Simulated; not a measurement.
# BeTe (P6_3mc): comparison of functionals at one structure in Python

How far apart do the functionals lie for BeTe (P6_3mc) at one structure? Wanted for BeTe (P6_3mc): a comparison of functionals at one structure.

All numbers are computed with an electronic-structure code through its Python package. The levels of theory stand in the script.

## Step 1: Starting point

Symmetry: P6_3mc, No. 186, hexagonal system. Conventional cell: a = 3.997 Å, b = 3.997 Å, c = 6.587 Å, α = 90.00°, β = 90.00°, γ = 120.00°. Around Be (site symmetry 3m) lie 4 Te at 2.45 to 2.46 Å. Te (site symmetry 3m) has 4 Be at 2.45 to 2.46 Å as nearest neighbours.

The script holds or builds the structure itself.

## Step 2: Script

xc.py

```python
"""One structure of BeTe under several functionals."""

import warnings

import dft as az
from tabulate import tabulate


def main() -> None:
    warnings.simplefilter("ignore", az.DeckWarning)

    system = (
        az.Lattice.of((3.996638, 0.0, 0.0), (-1.998319, 3.46119, 0.0), (0.0, 0.0, 6.586771))
        .atom("Be", (2 / 3, 1 / 3, 0.500433))
        .atom("Be", (1 / 3, 2 / 3, 0.000433))
        .atom("Te", (2 / 3, 1 / 3, 0.874568))
        .atom("Te", (1 / 3, 2 / 3, 0.374568))
    )

    calculation = (
        system.calculation()
        .kpoints(mesh=(5, 5, 3))
        .occupations(az.OccupationsMethod.FIXED)
        .band_table()
    )

    rows = []
    for value in ["blyp", "pbesol", "lda"]:
        r = calculation.functional(value).run(threads=1, backend="cpu").report
        rows.append((value, r["free_energy_ev"] / len(r["lattice"]["sites"]), r["n_iterations"], r["gap_by_band_count_ev"], r["n_kpoints"]))

    print(tabulate(rows, headers=["functional", "F/atom (eV)", "iterations", "gap by band count (eV)", "k-points"], floatfmt=".4f", tablefmt="simple"))


if __name__ == "__main__":
    main()
```

## Step 3: The input behind the calls

The engine receives this input (first run):

```yaml
crystal:
  lattice:
    - [3.996638, 0.0, 0.0]
    - [-1.998319, 3.46119, 0.0]
    - [0.0, 0.0, 6.586771]
  atoms:
    - { symbol: Be, position: [0.6666666666666666, 0.3333333333333333, 0.500433] }
    - { symbol: Be, position: [0.3333333333333333, 0.6666666666666666, 0.000433] }
    - { symbol: Te, position: [0.6666666666666666, 0.3333333333333333, 0.874568] }
    - { symbol: Te, position: [0.3333333333333333, 0.6666666666666666, 0.374568] }
kpoints:
  mp_grid:
    grid: [5, 5, 3]
hamiltonian:
  xc: blyp
scf:
  occupations:
    method: fixed
output:
  eigenvalues: true
```

## Step 4: Launch

On the command line:

```sh
$ python xc.py
```

The program printed:

```text
functional      F/atom (eV)    iterations    gap by band count (eV)    k-points
------------  -------------  ------------  ------------------------  ----------
blyp             -3545.4871             6                    2.5313          10
pbesol           -3496.2671             6                    2.2488          10
lda              -3458.0495             6                    2.2755          10
```

Run time: 6.1 s. Hardware: 1 thread of Arm Neoverse V1, shared host; peak memory 0.34 GiB.

## Step 5: What changed from run to run

The engine's inputs for the other runs:

Run 2, against run 1:

```diff
@@ -15 +15 @@
-  xc: blyp
+  xc: pbesol
```

Run 3, against run 1:

```diff
@@ -15 +15 @@
-  xc: blyp
+  xc: lda
```

## Step 6: The engine's runs

The 3 runs, in the order started:

| run | functional | energy (eV/atom) | gap on the mesh (eV) | SCF cycles | CPU time (s) |
| --- | --- | --- | --- | --- | --- |
| 1 | blyp | -3545.4871 | 2.53 | 6 | 1.8 |
| 2 | pbesol | -3496.2671 | 2.25 | 6 | 1.8 |
| 3 | lda | -3458.0495 | 2.28 | 6 | 1.7 |

Totals hang on method, basis and potentials, so only like runs compare.

## Step 7: Summary of results

| quantity | value |
| --- | --- |
| runs compared | 3 |
| gap on the mesh | 2.25 (pbesol) to 2.53 eV (blyp) |

The gap on the mesh runs from 2.25 eV (pbesol) to 2.53 eV (blyp). Spin-orbit coupling is left out in all. Caveats:
- Along an axis with an odd division the mesh misses the point at one half; a gap read on a finite mesh is an upper bound on this functional's gap.
- The structure comes from a database of computed cells and needn't be a stable or known phase.
- Levels are Kohn-Sham eigenvalues on this mesh, without spin-orbit coupling.
- Total energies of different functionals can't be compared; pressures, moments and gaps at this one structure can.
